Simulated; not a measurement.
# Y3PbC (Pm-3m) in the unnamed code: convergence with wavefunction cutoff

Aim: find how far wavefunction cutoff must go before the results for Y3PbC settle, at r2SCAN. This setting moves, with any that are tied to it; all else stays.

All numbers are computed with the unnamed code; they aren't measurements. Logs are shortened: lines on timing, memory, paths and dates and some standing lists are left out, and cuts for length are marked.

**1. Starting point**

The structure is cubic, space group Pm-3m (No. 221). Conventional cell: a = 4.910 Å, b = 4.910 Å, c = 4.910 Å, α = 90.00°, β = 90.00°, γ = 90.00°. Around Pb (site symmetry m-3m) lie 12 Y at 3.47 Å. Around Y (site symmetry 4/mmm) lie 2 C at 2.45 Å. C (site symmetry m-3m) has 6 Y at 2.45 Å as nearest neighbours.

The cell comes from a database or a generator and needn't be the stable form of this composition.

**2. With wavefunction cutoff 400 eV**

File input.yaml:

```yaml
crystal:
  lattice:
    - [4.9095349, 0.0, 0.0]
    - [0.0, 4.9095349, 0.0]
    - [0.0, 0.0, 4.9095349]
  atoms:
    - { symbol: Pb, position: [0.0, 0.0, 0.0] }
    - { symbol: "Y", position: [0.5, 0.5, 0.0] }
    - { symbol: "Y", position: [0.0, 0.5, 0.5] }
    - { symbol: "Y", position: [0.5, 0.0, 0.5] }
    - { symbol: C, position: [0.5, 0.5, 0.5] }
hamiltonian:
  xc: r2scan
  pseudopotentials: { kind: paw, source: jth }
kpoints:
  mp_grid: { grid: [5, 5, 5] }
scf:
  occupations: { method: cold, width: 0.05 }
output:
  forces: true
  stress: true
  eigenvalues: true
basis:
  ecutwfc: "400 eV"
```

Potentials or basis: JTH PAW.

Launch:

```console
dft run input.yaml --threads 2 --pin off --max-ram 5632MiB --backend cpu --events-out ev --progress --plain --runs-dir out
```

It took 4.6 s on 2 threads of Arm Neoverse V1, shared host; peak memory 0.79 GiB.

What came out:

```
Free energy            : -23682.6773 eV
Pressure               : 0.1 GPa
Band gap on the k mesh : none (metal or under the smearing width)
```

**3. With wavefunction cutoff 500 eV**

input.yaml: that of step 2 with these lines changed.

```diff
@@ -23,2 +23,2 @@
 basis:
-  ecutwfc: "400 eV"
+  ecutwfc: "500 eV"
```

Potentials or basis: JTH PAW.

Launch:

```console
dft run input.yaml --threads 2 --pin off --max-ram 5632MiB --backend cpu --events-out ev --progress --plain --runs-dir out
```

Wall time 6 s (2 threads of Arm Neoverse V1, shared host); peak memory 1 GiB.

What came out:

| Item | Value |
| --- | --- |
| Free energy | -23682.8416 eV |
| Pressure | 0.1 GPa |
| Band gap on the k mesh | none (metal or under the smearing width) |

**4. With wavefunction cutoff 600 eV**

input.yaml: that of step 3 with these lines changed.

```diff
@@ -23,2 +23,2 @@
 basis:
-  ecutwfc: "500 eV"
+  ecutwfc: "600 eV"
```

Launch:

```console
dft run input.yaml --threads 2 --pin off --max-ram 5632MiB --backend cpu --events-out ev --progress --plain --runs-dir out
```

It took 7 s on 2 threads of Arm Neoverse V1, shared host; peak memory 1.3 GiB.

What came out:

| Quantity | Value |
| --- | --- |
| Free energy | -23682.8845 eV |
| Pressure | 0.1 GPa |
| Band gap on the k mesh | none (metal or under the smearing width) |

**5. With wavefunction cutoff 700 eV**

input.yaml: that of step 4 with these lines changed.

```diff
@@ -23,2 +23,2 @@
 basis:
-  ecutwfc: "600 eV"
+  ecutwfc: "700 eV"
```

Launch:

```console
dft run input.yaml --threads 2 --pin off --max-ram 5632MiB --backend cpu --events-out ev --progress --plain --runs-dir out
```

Wall time 8.7 s (2 threads of Arm Neoverse V1, shared host); peak memory 1.4 GiB.

Results:

```yaml
Free_energy: -23682.9009 eV
Pressure: 0.1 GPa
Band_gap_on_the_k_mesh: none (metal or under the smearing width)
```

**6. With wavefunction cutoff 850 eV**

input.yaml: that of step 5 with these lines changed.

```diff
@@ -23,2 +23,2 @@
 basis:
-  ecutwfc: "700 eV"
+  ecutwfc: "850 eV"
```

Potentials or basis: JTH PAW.

Launch:

```console
dft run input.yaml --threads 2 --pin off --max-ram 5632MiB --backend cpu --events-out ev --progress --plain --runs-dir out
```

Wall time 13 s (2 threads of Arm Neoverse V1, shared host); peak memory 2.1 GiB.

Results (log left out):

- Free energy: -23682.9239 eV
- Pressure: 0.1 GPa
- Band gap on the k mesh: none (metal or under the smearing width)

**7. With wavefunction cutoff 1000 eV**

input.yaml: that of step 6 with these lines changed.

```diff
@@ -23,2 +23,2 @@
 basis:
-  ecutwfc: "850 eV"
+  ecutwfc: "1000 eV"
```

Launch:

```console
dft run input.yaml --threads 2 --pin off --max-ram 5632MiB --backend cpu --events-out ev --progress --plain --runs-dir out
```

Run time: 16 s. Hardware: 2 threads of Arm Neoverse V1, shared host; peak memory 2.2 GiB.

Results (log left out):

| Property | Result |
| --- | --- |
| Free energy | -23682.9301 eV |
| Pressure | 0.1 GPa |
| Band gap on the k mesh | none (metal or under the smearing width) |

**8. With wavefunction cutoff 1200 eV**

input.yaml: that of step 7 with these lines changed.

```diff
@@ -23,2 +23,2 @@
 basis:
-  ecutwfc: "1000 eV"
+  ecutwfc: "1200 eV"
```

Launch:

```console
dft run input.yaml --threads 2 --pin off --max-ram 5632MiB --backend cpu --events-out ev --progress --plain --runs-dir out
```

Wall time 22 s (2 threads of Arm Neoverse V1, shared host); peak memory 2.9 GiB.

The run converged. Its results:

```yaml
Free_energy: -23682.9346 eV
Pressure: 0.1 GPa
Band_gap_on_the_k_mesh: none (metal or under the smearing width)
```

**9. With wavefunction cutoff 1400 eV**

input.yaml: that of step 8 with these lines changed.

```diff
@@ -23,2 +23,2 @@
 basis:
-  ecutwfc: "1200 eV"
+  ecutwfc: "1400 eV"
```

Potentials or basis: JTH PAW.

Launch:

```console
dft run input.yaml --threads 2 --pin off --max-ram 5632MiB --backend cpu --events-out ev --progress --plain --runs-dir out
```

Wall time 31 s (2 threads of Arm Neoverse V1, shared host); peak memory 3.9 GiB.

It converged, with:

```yaml
Free_energy: -23682.9366 eV
Pressure: 0.1 GPa
Band_gap_on_the_k_mesh: none (metal or under the smearing width)
```

**10. With wavefunction cutoff 1700 eV**

input.yaml: that of step 9 with these lines changed.

```diff
@@ -23,2 +23,2 @@
 basis:
-  ecutwfc: "1400 eV"
+  ecutwfc: "1700 eV"
```

Potentials or basis: JTH PAW.

Launch:

```console
dft run input.yaml --threads 2 --pin off --max-ram 5632MiB --backend cpu --events-out ev --progress --plain --runs-dir out
```

Standard output:

```text
Warning: basis.ecutwfc = 1700 eV is below the records' recommended 1800 eV, and the density's cutoff is lower with it unless basis.ecutrho_ratio is high enough to keep the records' density cutoff: compare with a run at a higher cutoff
Warning: the checks of this Pb dataset prove no rule for summing its radial tables, as where they were carried onto another mesh than they were made on, and Gregory's rule is taken, under which a leading mesh point left out moves its sums only by what lay on the interval it spanned. That does not make them correct, and they differ from Quantum ESPRESSO's on this file; a re-export a fraction of a mesh step off can move them. hamiltonian.pseudopotentials.radial_quadrature: simpson_from_first_knot sums it by `pw.x`'s rule; on a PAW file no value gives `pw.x`'s numbers. What more to know: hamiltonian.pseudopotentials.radial_quadrature, in the input reference
Warning: the checks of this Y dataset prove no rule for summing its radial tables, as where they were carried onto another mesh than they were made on, and Gregory's rule is taken, under which a leading mesh point left out moves its sums only by what lay on the interval it spanned. That does not make them correct, and they differ from Quantum ESPRESSO's on this file; a re-export a fraction of a mesh step off can move them. hamiltonian.pseudopotentials.radial_quadrature: simpson_from_first_knot sums it by `pw.x`'s rule; on a PAW file no value gives `pw.x`'s numbers. What more to know: hamiltonian.pseudopotentials.radial_quadrature, in the input reference
Warning: the checks of this C dataset prove no rule for summing its radial tables, as where they were carried onto another mesh than they were made on, and Gregory's rule is taken, under which a leading mesh point left out moves its sums only by what lay on the interval it spanned. That does not make them correct, and they differ from Quantum ESPRESSO's on this file; a re-export a fraction of a mesh step off can move them. hamiltonian.pseudopotentials.radial_quadrature: simpson_from_first_knot sums it by `pw.x`'s rule; on a PAW file no value gives `pw.x`'s numbers. What more to know: hamiltonian.pseudopotentials.radial_quadrature, in the input reference
Warning: RAYON_NUM_THREADS=2 ignored (pool sized by the plan → 2); use --threads N
Engine: dft, aarch64-unknown-linux-gnu
Pseudopotentials: kind: paw
Pseudopotential: Pb, paw, valence charge 14, recommended cutoff 1800 eV (normal), Pb.paw
Pseudopotential: Y, paw, valence charge 11, recommended cutoff 900 eV (normal), Y.paw
Pseudopotential: C, paw, valence charge 4, recommended cutoff 780 eV (normal), C.paw
Functional definition: r2SCAN
  parameter k0 = 0.174
  parameter k1 = 0.065
  parameter a1 = 4.9479
  exchange = r2scan_x(k0 = k0, k1 = k1, a1 = a1)
  correlation = r2scan_c
Crystal: 5 atoms, lattice volume = 118.337 Å³
Basis set: ecut = 1700 eV, 18853 PW (Γ), exchange–correlation on 384×384×384 points (64 copies of the dense FFT grid, shifted against one another)
Bands: 31, of which v1, the nominal top of the filled ones, is band 26 counted from 1 (25 counted from 0)
Symmetry: 48 space group operations
Space group: Pm-3m (ITA 221), of the structure as read, at distance tolerance 4.9e-5 Å
k-points: 10 of 125
Non-local potential: Pb, projectors of the file, l = 0: 2, l = 1: 2, l = 2: 2
Non-local potential: Y, projectors of the file, l = 0: 2, l = 1: 2, l = 2: 2
Non-local potential: C, projectors of the file, l = 0: 2, l = 1: 2
PAW form: soft (Blöchl's): semilocal exchange-correlation on the pseudo side does not see the compensation charge
PAW frozen core: Pb, regenerated for the run's functional (the file was generated under x = pbe(κ = 0.804, μ = 0.2195149727645171), c = pbe(β = 0.06672455060314922))
PAW frozen core: Y, regenerated for the run's functional (the file was generated under x = pbe(κ = 0.804, μ = 0.2195149727645171), c = pbe(β = 0.06672455060314922))
PAW frozen core: C, regenerated for the run's functional (the file was generated under x = pbe(κ = 0.804, μ = 0.2195149727645171), c = pbe(β = 0.06672455060314922))
[... 15 lines left out ...]
SCF iter   9: F=-23682.937901 eV  HF=-23682.937901 eV  |F-HF|=2.18e-8  |Δ(HF+E_count)|=   9.58e-8  S|Δr|=    0.00e0  Δρ=4.45e-6  dr2=3.72e-8  dr2_τ=2.15e-9  ethr=1.96e-10  ⟨swp⟩=13.0  Hψ=1821  notcnv=0
SCF 1 converged in 9 iterations: F = -23682.937901 eV  dr2 = 3.72e-8
SCF converged after 9 iterations
Stability not checked: this state was not tested for a lower state beside it, because cold or Methfessel-Paxton smearing, or corrected tetrahedra, fill the levels in a way that the test cannot read (fill_not_monotonic; see scf.lower_state_search)
Free energy (F): -23682.937901 eV
Harris-Foulkes:  -23682.937901 eV  (|F-HF|=2.18e-8)
Internal energy: -23682.936591 eV  (E = F + TS)
E sigma→0 (E₀):  -23682.937464 eV
Entropy (-TS):   -0.001310 eV (-0.262 meV/atom)
Fermi energy:    11.702268 eV
--- Per-component energies (eV) ---
  E_band       = -341.246012
  E_kinetic    = 1106.526251
  E_local      = -3812.688032  (includes V_loc(G=0)·N_el)
  E_nonlocal   = 1789.504844
  E_hartree    = 1021.206523
  E_xc         = -736.183801
  E_vxc        = -818.887092  (∫ρ·V_xc dr)
  E_paw        = -19080.874197  (= ΣΔE_a)
  E_vpaw       = -690.055311  (= ΣTr[D̂ρ^β])
  E_aug_tail   = -0.000001  (compensation charges beyond the density's cutoff)
  E_vtau       = 41.942965  (kinetic-family band-sum trace: ∫τ·v_τ [+ j·A + Jᵃ·Aᵃ] dr)
  E_ewald      = -3970.909072
  E_core_change = 0.480893  (= ΣΔE_core)
  E_smearing   = -0.001310  (= −TS)
  E_closure    = -0.000000  (closes the sum)
  Σ components = -23682.937901   (vs F -23682.937901, Δ=0.00e0)
--- Forces (eV/Å), atoms counted from 1 ---
  atom   1  Pb    -0.00000000     0.00000000    -0.00000000
  atom   2  Y     -0.00000000     0.00000000     0.00000000
  atom   3  Y      0.00000000    -0.00000000     0.00000000
  atom   4  Y     -0.00000000    -0.00000000     0.00000000
  atom   5  C      0.00000000     0.00000000     0.00000000
  max |Σ_I F_I| component: 1.75e-29 eV/Å
--- Stress (GPa, compression-positive) ---
        0.061565      -0.000000       0.000000
        0.000000       0.061565       0.000000
        0.000000       0.000000       0.061565
  P = ⅓ Tr σ = 0.0616 GPa (0.616 kbar)
--- Band table (eV; the first three rows and the last of 10) ---
  k-point 0: bands = ["-32.7233", "-32.6168", "-32.6168", "-12.3420", "-12.3420", "-12.3420", "-12.0715", "-12.0715", "-12.0715", "-11.7413", "-11.7413", "-11.7413", "-5.6860", "-5.6860", "-5.6860", "-5.6760", "-5.6760", "0.4877", "2.0174", "10.2010", "10.2010", "10.2010", "10.5163", "10.5163", "11.0894", "11.0894", "11.0894", "12.0185", "12.0185", "12.0185", "12.9800"]
  k-point 1: bands = ["-32.7143", "-32.6257", "-32.6167", "-12.3140", "-12.3140", "-12.3063", "-12.0825", "-12.0825", "-12.0769", "-11.8026", "-11.7613", "-11.7613", "-5.6858", "-5.6813", "-5.6813", "-5.6721", "-5.6703", "0.7207", "2.1557", "8.9004", "10.0798", "10.0798", "10.1804", "10.5071", "10.5071", "10.8519", "11.2101", "11.6681", "12.8941", "12.8941", "14.2094"]
  k-point 2: bands = ["-32.6935", "-32.6464", "-32.6165", "-12.2539", "-12.2539", "-12.2197", "-12.1139", "-12.1139", "-12.0855", "-11.9303", "-11.7950", "-11.7950", "-5.6854", "-5.6736", "-5.6736", "-5.6659", "-5.6609", "1.1632", "2.3887", "7.7804", "8.8318", "9.8678", "9.8678", "10.0812", "10.0812", "11.4590", "11.6331", "12.5952", "13.6588", "13.8697", "14.0142"]
  k-point 9: bands = ["-32.6584", "-32.6482", "-32.6482", "-12.4985", "-12.3388", "-12.3339", "-12.3339", "-11.9300", "-11.9300", "-11.9197", "-11.6587", "-11.6587", "-5.6867", "-5.6867", "-5.6865", "-5.6531", "-5.6531", "2.4194", "2.5788", "7.6850", "7.7450", "7.7450", "9.3242", "9.4871", "9.4871", "12.8244", "12.8244", "12.8963", "13.1722", "13.1722", "13.5332"]
```

Wall time 40 s (2 threads of Arm Neoverse V1, shared host); peak memory 4.8 GiB.

Results:

| Quantity | Value |
| --- | --- |
| Free energy | -23682.9379 eV |
| Pressure | 0.1 GPa |
| Band gap on the k mesh | none (metal or under the smearing width) |

**11. The series at a glance**

| wavefunction cutoff | energy less the tightest run, at zero smearing (meV/atom) | SCF cycles | CPU time (s) | peak memory (GiB) |
| --- | --- | --- | --- | --- |
| 400 eV | 52.12 | 9 | 8.9 | 0.79 |
| 500 eV | 19.25 | 9 | 12 | 1 |
| 600 eV | 10.68 | 9 | 14 | 1.3 |
| 700 eV | 7.40 | 9 | 17 | 1.4 |
| 850 eV | 2.81 | 9 | 25 | 2.1 |
| 1000 eV | 1.56 | 9 | 31 | 2.2 |
| 1200 eV | 0.65 | 9 | 42 | 2.9 |
| 1400 eV | 0.27 | 9 | 60 | 3.9 |
| 1700 eV | 0.00 | 9 | 78 | 4.8 |

Against the tightest run, the energy stays within 1 meV/atom from 1200 eV on. The tightest run that finished is the yardstick and may itself not be fully converged.

Caveats: the cutoff lies under the one recommended for these potentials.
